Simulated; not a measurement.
# Rb2HfTe3: a trial structure relaxed, part 3 of 3

Where does this trial cell of Rb2HfTe3 go when cell and atoms are let free?

DFT PBE, scalar-relativistic, plane waves, PAW. Earlier steps stand in the parts before.

## (4) Full relaxation

The end of the coarse run is made exact in the group found at a tolerance of 0.06 Å and reduced to its primitive cell.

Contents of input.yaml:

```yaml
crystal:
  lattice:
    - [6.8976566651, 0.0, 0.0]
    - [-3.4488283326, 5.9735458986, 0.0]
    - [0.0, 0.0, 5.7286041314]
  atoms:
    - { symbol: Rb, position: [0.6666666667, 0.3333333333, 0.0] }
    - { symbol: Rb, position: [0.3333333333, 0.6666666667, 0.0] }
    - { symbol: Hf, position: [0.0, 0.0, 0.0] }
    - { symbol: Te, position: [0.0, 0.5, 0.5] }
    - { symbol: Te, position: [0.5, 0.0, 0.5] }
    - { symbol: Te, position: [0.5, 0.5, 0.5] }
basis:
  ecutwfc: 420
kpoints:
  mp_grid: { grid: [6, 6, 8] }
hamiltonian:
  xc: pbe
scf:
  occupations: { method: gaussian, width: 0.1 }
output:
  forces: true
  stress: true
  eigenvalues: true
relax:
  adjacent_minimum: "off"
  f_tol: 0.01
  max_steps: 80
  cell: { stress_tol: 0.05 }
```

Run with:

```
dft run input.yaml --threads 1 --pin off --max-ram 2048MiB --backend cpu --events-out ev --progress --plain --runs-dir out
```

The log of the run (excerpt; [...] marks lines left out):

```text
Warning: RAYON_NUM_THREADS=1 ignored (pool sized by the plan → 1); use --threads N
[...]
Pseudopotentials: kind: paw
Pseudopotential: Rb, paw, valence charge 9, recommended cutoff 420 eV (normal), Rb.paw
Pseudopotential: Hf, paw, valence charge 26, recommended cutoff 420 eV (normal), Hf.paw
Pseudopotential: Te, paw, valence charge 16, recommended cutoff 420 eV (normal), Te.paw
Functional definition: PBE
[...]
Crystal: 6 atoms, lattice volume = 236.038 Å³
[...]
  cell:  # Å, volume = 234.0239 Å³
    - [6.76977248299476, 2.8332341602950267e-11, 0.0]
    - [-3.384886241521917, 5.862794948100153, 0.0]
    - [0.0, 0.0, 5.896324833208708]
  atoms:
    - { symbol: Rb, position: [0.6666666666666667, 0.3333333333333333, 0.0] }
    - { symbol: Rb, position: [0.3333333333333333, 0.6666666666666667, 0.0] }
    - { symbol: Hf, position: [1.2914652378270069e-35, -5.485445100510674e-36, 0.0] }
    - { symbol: Te, position: [0.0, 0.5, 0.5] }
    - { symbol: Te, position: [0.5, 0.0, 0.5] }
    - { symbol: Te, position: [0.5, 0.5, 0.5] }
```

Wall time 63 s (1 thread of Intel Xeon 6975P-C (Granite Rapids), shared host); peak memory 0.73 GiB.

Step by step:

| step | E - E(step 1) (eV/cell) | largest force component (eV/Å) | pressure (GPa) | volume (Å³) |
| --- | --- | --- | --- | --- |
| 1 | 0.0000 | 0.0000 | 0.01 | 236.04 |
| 2 | -0.0351 | 0.0000 | -0.10 | 235.85 |
| 3 | -0.0423 | 0.0000 | -0.01 | 234.02 |
| 4 | -0.0421 | 0.0000 | -0.01 | 234.02 |

Step 1 is the start. Step 4 repeats the geometry before it on a plane-wave basis chosen anew for that cell, so its energy need not be comparable with the rows above.

|  | before | after | change |
| --- | --- | --- | --- |
| a (Å) | 6.898 | 6.770 | -1.9 % |
| b (Å) | 6.898 | 6.770 | -1.9 % |
| c (Å) | 5.729 | 5.896 | +2.9 % |
| volume (Å³/atom) | 39.34 | 39.00 | -0.9 % |
| shortest distance (Å) | 3.449 | 3.385 | -1.9 % |
| space group (0.01 Å) | P6/mmm | P6/mmm | same |

The run keeps the 24 symmetry operations of the start, so it could not have lowered the symmetry.

## (5) Outcome

This closing draws on all 3 parts. Changes of volume or cell count from the first structure of part 1.

| quantity | value |
| --- | --- |
| symmetry at the end (tolerance 0.05 Å) | space group P6/mmm (No. 191) |
| conventional cell | a = 6.770 Å, b = 6.770 Å, c = 5.896 Å, α = 90.00°, β = 90.00°, γ = 120.00° |
| volume | 39.00 Å³/atom |
| energy over the elements | +0.52 eV/atom |
| gap on the mesh | none (metal) |

In words: The space group P6/mmm (No. 191) is kept, and the volume per atom grows by 15.9 % from the first guess. With a positive formation energy it can't be a ground state. No finished test with a distortion of lower symmetry is shown, so the end may be a saddle point. The runs treat Hf, Te without spin-orbit coupling.
